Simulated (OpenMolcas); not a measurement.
# Te³⁺: CASSCF and CASPT2 terms and fine-structure levels

Aim: the low terms and levels of Te³⁺, with their order and spacing, then second-order correlation under several settings.

Method: state-averaged CASSCF and CASPT2, spin-orbit coupling by RASSI with atomic mean-field integrals. Code: OpenMolcas 26.06.

2 further runs of the same task are left out: 2 set aside as unsound or not needed.

### 1 Starting point

```
Species                           : Te³⁺ (tellurium, Z = 52, 49 electrons)
Basis                             : ANO-RCC-VDZP [6s5p3d1f], 43 functions
Scalar Hamiltonian                : DKH2, point nucleus
Inactive shells                   : 1s 2s 2p 3s 3p 3d 4s 4p 4d
Active space                      : 3 electrons in 4 orbitals (5s 5p)
Some configurations of this space : 5p3, 5s 5p2, 5s2 5p
Orbitals                          : optimised for each spin and parity, averaged over the low roots
```

Outer shells as boxes (Hund's rule):

5p3
```
5p [↑ ][↑ ][↑ ]
```

5s 5p2
```
5s [↑ ]
5p [↑ ][↑ ][  ]
```

5s2 5p
```
5s [↑↓]
5p [↑ ][  ][  ]
```

Each step is its own input file, run in one work folder so that later steps find the files of earlier ones. Labels, J, g values, rates, χT and fits are worked out afterwards by a script from the matrices that RASSI stores.

### 2 GATEWAY and SEWARD: basis and integrals

a.inp

```
&GATEWAY
Coord
1

Te 0.0 0.0 0.0
Basis=ANO-RCC-VDZP
Group=XYZ
NoMove
AngMom=0.0 0.0 0.0
AMFI
&SEWARD
```

Standard output:

```text
Basis set label: TE.ANO-RCC...6S5P3D1F.

      Electronic valence basis set:
      ------------------
      Associated Effective Charge  52.000000 au
      Associated Actual Charge     52.000000 au
      Nuclear Model: Point charge

      Shell  nPrim  nBasis  Cartesian Spherical Contaminant
         s      22       6        X
         p      19       5        X
         d      13       3                 X
         f       5       1                 X
                  Relativistic Douglas-Kroll-Hess integrals:
                    - DKH order of Hamiltonian: 2
                    - DKH order of Properties : 0
                  Atomic mean-field integrals
```

### 3 CASSCF: quartets of odd parity, 1 root

a.inp

```
&RASSCF
FileOrb=start.orb
Symmetry=2
Spin=4
nActEl=3 0 0
Inactive=14 9
Ras2=1 3
CIRoot=1 1 1
SDav=1
CIMx=300
Iter=120 100
PrWF=0.3
OrbListing=Nothing
MaxOrb=0
Atom
>>> COPY $Project.JobIph JOB001
```

start.orb holds the contracted functions of the basis, ordered by shell, or the orbitals of the step before.

Standard output, cut to the lines that bear on the results:

```text
[...]
      Number of active orbitals                  4
[...]
      Spin quantum number                      1.5
[...]
      Active orbitals                            1   3
[...]
      Number of CSFs                             1
      Number of root(s) required                 1
[...]
 ###    WARNING: Problems in orbital optimization.                           ###
 ###                                                                         ###
 ###                                                                         ###
[...]
      Convergence after  4 iterations
[...]
      Natural orbitals and occupation numbers for root  1
      sym 1:   0.000000
      sym 2:   1.000000   1.000000   1.000000
::    RASSCF root number  1 Total energy:  -6786.51681528
```

The warning on the orbital optimisation comes with active orbitals that are nearly full or empty in all roots, whose rotations are then almost redundant.

### 4 CASSCF: doublets of odd parity, 11 roots

a.inp

```
&RASSCF
FileOrb=start.orb
Symmetry=2
Spin=2
nActEl=3 0 0
Inactive=14 9
Ras2=1 3
CIRoot=11 11 1
SDav=11
CIMx=300
Iter=120 100
PrWF=0.3
OrbListing=Nothing
MaxOrb=0
Atom
>>> COPY $Project.JobIph JOB002
```

Standard output, cut to the lines that bear on the results:

```text
[...]
      Number of active orbitals                  4
[...]
      Spin quantum number                      0.5
[...]
      Active orbitals                            1   3
[...]
      Number of CSFs                            11
      Number of root(s) required                11
[...]
      Convergence after  8 iterations
[...]
      Natural orbitals and occupation numbers for root  1
      sym 1:   1.958085
      sym 2:   0.020958   1.000000   0.020958
      Natural orbitals and occupation numbers for root  2
      sym 1:   1.958085
      sym 2:   0.020958   0.020958   1.000000
      Natural orbitals and occupation numbers for root  3
      sym 1:   1.958085
      sym 2:   1.000000   0.020958   0.020958
::    RASSCF root number  1 Total energy:  -6787.29766251
::    RASSCF root number  2 Total energy:  -6787.29766251
[...]
::    RASSCF root number  8 Total energy:  -6786.43959711
::    RASSCF root number  9 Total energy:  -6786.36901292
::    RASSCF root number 10 Total energy:  -6786.36901292
::    RASSCF root number 11 Total energy:  -6786.36901292
```

### 5 Reference wave functions, quartets of even parity, 3 roots

a.inp

```
&RASSCF
FileOrb=start.orb
Symmetry=1
Spin=4
nActEl=3 0 0
Inactive=14 9
Ras2=1 3
CIRoot=3 3 1
SDav=3
CIMx=300
Iter=120 100
PrWF=0.3
OrbListing=Nothing
MaxOrb=0
Atom
>>> COPY $Project.JobIph JOB003
```

Standard output, cut to the lines that bear on the results:

```text
[...]
      Number of active orbitals                  4
[...]
      Spin quantum number                      1.5
[...]
      Active orbitals                            1   3
[...]
      Number of CSFs                             3
      Number of root(s) required                 3
[...]
      Convergence after  4 iterations
[...]
      Natural orbitals and occupation numbers for root  1
      sym 1:   1.000000
      sym 2:   0.000000   1.000000   1.000000
      Natural orbitals and occupation numbers for root  2
      sym 1:   1.000000
      sym 2:   1.000000   0.000000   1.000000
      Natural orbitals and occupation numbers for root  3
      sym 1:   1.000000
      sym 2:   1.000000   1.000000   0.000000
::    RASSCF root number  1 Total energy:  -6787.02152538
::    RASSCF root number  2 Total energy:  -6787.02152538
::    RASSCF root number  3 Total energy:  -6787.02152538
```

### 6 Reference wave functions, doublets of even parity, 9 roots

a.inp

```
&RASSCF
FileOrb=start.orb
Symmetry=1
Spin=2
nActEl=3 0 0
Inactive=14 9
Ras2=1 3
CIRoot=9 9 1
SDav=9
CIMx=300
Iter=120 100
PrWF=0.3
OrbListing=Nothing
MaxOrb=0
Atom
>>> COPY $Project.JobIph JOB004
```

Standard output, cut to the lines that bear on the results:

```text
[...]
      Number of active orbitals                  4
[...]
      Spin quantum number                      0.5
[...]
      Active orbitals                            1   3
[...]
      Number of CSFs                             9
      Number of root(s) required                 9
[...]
      Convergence after  6 iterations
[...]
      Natural orbitals and occupation numbers for root  1
      sym 1:   1.000000
      sym 2:   0.000000   0.999757   1.000243
      Natural orbitals and occupation numbers for root  2
      sym 1:   1.000000
      sym 2:   0.000000   1.000010   0.999990
      Natural orbitals and occupation numbers for root  3
      sym 1:   1.000000
      sym 2:   1.003394   0.000012   0.996594
::    RASSCF root number  1 Total energy:  -6786.87549703
::    RASSCF root number  2 Total energy:  -6786.87549703
[...]
::    RASSCF root number  6 Total energy:  -6786.79957732
::    RASSCF root number  7 Total energy:  -6786.73984552
::    RASSCF root number  8 Total energy:  -6786.73984552
::    RASSCF root number  9 Total energy:  -6786.73984552
```

### 7 State interaction with spin-orbit coupling

a.inp

```
&RASSI
NrOfJobIphs=4 1 11 3 9
1
1 2 3 4 5 6 7 8 9 10 11
1 2 3
1 2 3 4 5 6 7 8 9
IphNames
JOB001
JOB002
JOB003
JOB004
EJob
SpinOrbit
DIPRint=1.0
SOCoupling=1000.0
Subsets=2
MEES
Property=10
'ANGMOM' 1 'ANGMOM' 2 'ANGMOM' 3 'MLTPL  1' 1 'MLTPL  1' 2 'MLTPL  1' 3
'AMFI' 1 'AMFI' 2 'AMFI' 3 'MLTPL  2' 6
SOProperty=3
'ANGMOM' 1 'ANGMOM' 2 'ANGMOM' 3
```

Standard output, cut to the lines that bear on the results:

```text
[...]
Eigenvalues of complex Hamiltonian:
   -----------------------------------
  (Shifted by EMIN (a.u.) =      -6787.2976625057)
 SO State       Relative EMIN(au)   Rel lowest level(eV)    D:o, cm**(-1)     J-value
     1            -0.0261091432        0.0000000000              0.0000         0.4
     2            -0.0261091432        0.0000000000              0.0000         0.4
     3             0.0130002125        1.0642197830           8583.5114         1.0
     4             0.0130002125        1.0642197830           8583.5114         1.0
     5             0.0130002125        1.0642197829           8583.5114         1.3
     6             0.0130002125        1.0642197829           8583.5114         1.3
     7             0.2491358433        7.4897976395          60409.2919         0.4
     8             0.2491358433        7.4897976395          60409.2919         0.4
     9             0.2663191424        7.9573790262          64180.5902         1.0
    10             0.2663191423        7.9573790262          64180.5902         1.3
    11             0.2663191424        7.9573790262          64180.5902         1.0
[...]
```

These steps took 16 s in all on 1 thread, shared host.

The roots that group into whole terms:

| configuration | term | E (cm-1) |
| --- | --- | --- |
| 5s2 5p | 2P* | 0.0 |
| 5s 5p2 | 4P | 60605 |
| 5s 5p2 | 2D | 92655 |
| 5s 5p2 | 2S | 109317 |
| 5s 5p2 | 2P | 122427 |
| 5p3 | 4S* | 171376 |
| 5p3 | 2D* | 188324 |
| 5p3 | 2P* | 203815 |

Levels with spin-orbit coupling, from the RASSI matrices grouped by J:

```tsv
Configuration	Term	J	E (cm-1)	Leading %
5s2 5p	2P*	1/2	0.0	100
5s2 5p	2P*	3/2	8584	100
5s 5p2	4P	1/2	60409	98
5s 5p2	4P	3/2	64181	100
5s 5p2	4P	5/2	68767	98
5s 5p2	2D	3/2	98019	98
5s 5p2	2D	5/2	98967	98
5s 5p2	2S	1/2	113971	83
5s 5p2	2P	1/2	126314	84
5s 5p2	2P	3/2	130580	99
5p3	4S*	3/2	176037	96
5p3	2D*	3/2	191956	89
5p3	2D*	5/2	194054	100
5p3	2P*	1/2	209426	100
5p3	2P*	3/2	212784	87
```

Orbitals of the lowest block:

| shell | space | energy (hartree) | mean occupation | ⟨r²⟩ (bohr²) |
| --- | --- | --- | --- | --- |
| 1s | inactive | -1175.4107 | 2.000 | 0.00101 |
| 2s | inactive | -184.8945 | 2.000 | 0.0168 |
| 2p | inactive | -166.0262 | 6.000 | 0.0134 |
| 3s | inactive | -39.3048 | 2.000 | 0.117 |
| 3p | inactive | -32.9981 | 6.000 | 0.118 |
| 3d | inactive | -23.4050 | 10.000 | 0.103 |
| 4s | inactive | -8.3108 | 2.000 | 0.664 |
| 4p | inactive | -6.2653 | 6.000 | 0.768 |
| 4d | inactive | -3.1613 | 10.000 | 1.07 |
| 5s | RAS2 |  | 0.545 | 4.50 |
| 5p | RAS2 |  | 2.455 | 5.86 |

Transitions at CASSCF energies (vacuum wavelengths; branching counts decays inside the model space alone):

| upper | lower | type | λ (nm) | A (s-1) | branching % |
| --- | --- | --- | --- | --- | --- |
| 5s 5p2 2P 3/2 | 5s2 5p 2P* 1/2 | E1 | 76.58 | 1.84e+09 | 14.4 |
| 5s 5p2 2P 1/2 | 5s2 5p 2P* 1/2 | E1 | 79.17 | 4.65e+09 | 40.7 |
| 5s 5p2 2P 3/2 | 5s2 5p 2P* 3/2 | E1 | 81.97 | 1.10e+10 | 85.6 |
| 5s 5p2 2P 1/2 | 5s2 5p 2P* 3/2 | E1 | 84.94 | 6.78e+09 | 59.3 |
| 5p3 4S* 3/2 | 5s 5p2 4P 1/2 | E1 | 86.48 | 2.24e+09 | 19.5 |
| 5p3 2P* 3/2 | 5s 5p2 2D 3/2 | E1 | 87.13 | 1.23e+09 | 13.1 |
| 5s 5p2 2S 1/2 | 5s2 5p 2P* 1/2 | E1 | 87.74 | 5.44e+09 | 84.4 |
| 5p3 2P* 3/2 | 5s 5p2 2D 5/2 | E1 | 87.86 | 3.13e+09 | 33.4 |
| 5p3 4S* 3/2 | 5s 5p2 4P 3/2 | E1 | 89.4 | 3.92e+09 | 34.1 |
| 5p3 2P* 1/2 | 5s 5p2 2D 3/2 | E1 | 89.76 | 5.51e+09 | 58.1 |
| 5p3 4S* 3/2 | 5s 5p2 4P 5/2 | E1 | 93.22 | 5.30e+09 | 46.1 |
| 5p3 2P* 3/2 | 5s 5p2 2S 1/2 | E1 | 101.2 | 1.38e+09 | 14.8 |
| 5s 5p2 2D 3/2 | 5s2 5p 2P* 1/2 | E1 | 102 | 2.14e+09 | 96.2 |
| 5p3 2D* 5/2 | 5s 5p2 2D 3/2 | E1 | 104.1 | 5.32e+08 | 10.4 |
| 5p3 2D* 5/2 | 5s 5p2 2D 5/2 | E1 | 105.2 | 3.39e+09 | 66.5 |
| 5p3 2D* 3/2 | 5s 5p2 2D 3/2 | E1 | 106.5 | 2.24e+09 | 43.5 |
| 5p3 2D* 3/2 | 5s 5p2 2D 5/2 | E1 | 107.5 | 1.14e+09 | 22.2 |
| 5s 5p2 2D 5/2 | 5s2 5p 2P* 3/2 | E1 | 110.6 | 1.66e+09 | 100.0 |
| 5p3 2P* 1/2 | 5s 5p2 2P 1/2 | E1 | 120.3 | 3.14e+09 | 33.1 |
| 5p3 2P* 3/2 | 5s 5p2 2P 3/2 | E1 | 121.6 | 3.52e+09 | 37.6 |
| 5p3 2D* 3/2 | 5s 5p2 2P 1/2 | E1 | 152.3 | 9.00e+08 | 17.5 |
| 5p3 2D* 5/2 | 5s 5p2 2P 3/2 | E1 | 157.5 | 1.02e+09 | 20.0 |

[end of part 1 of 3]
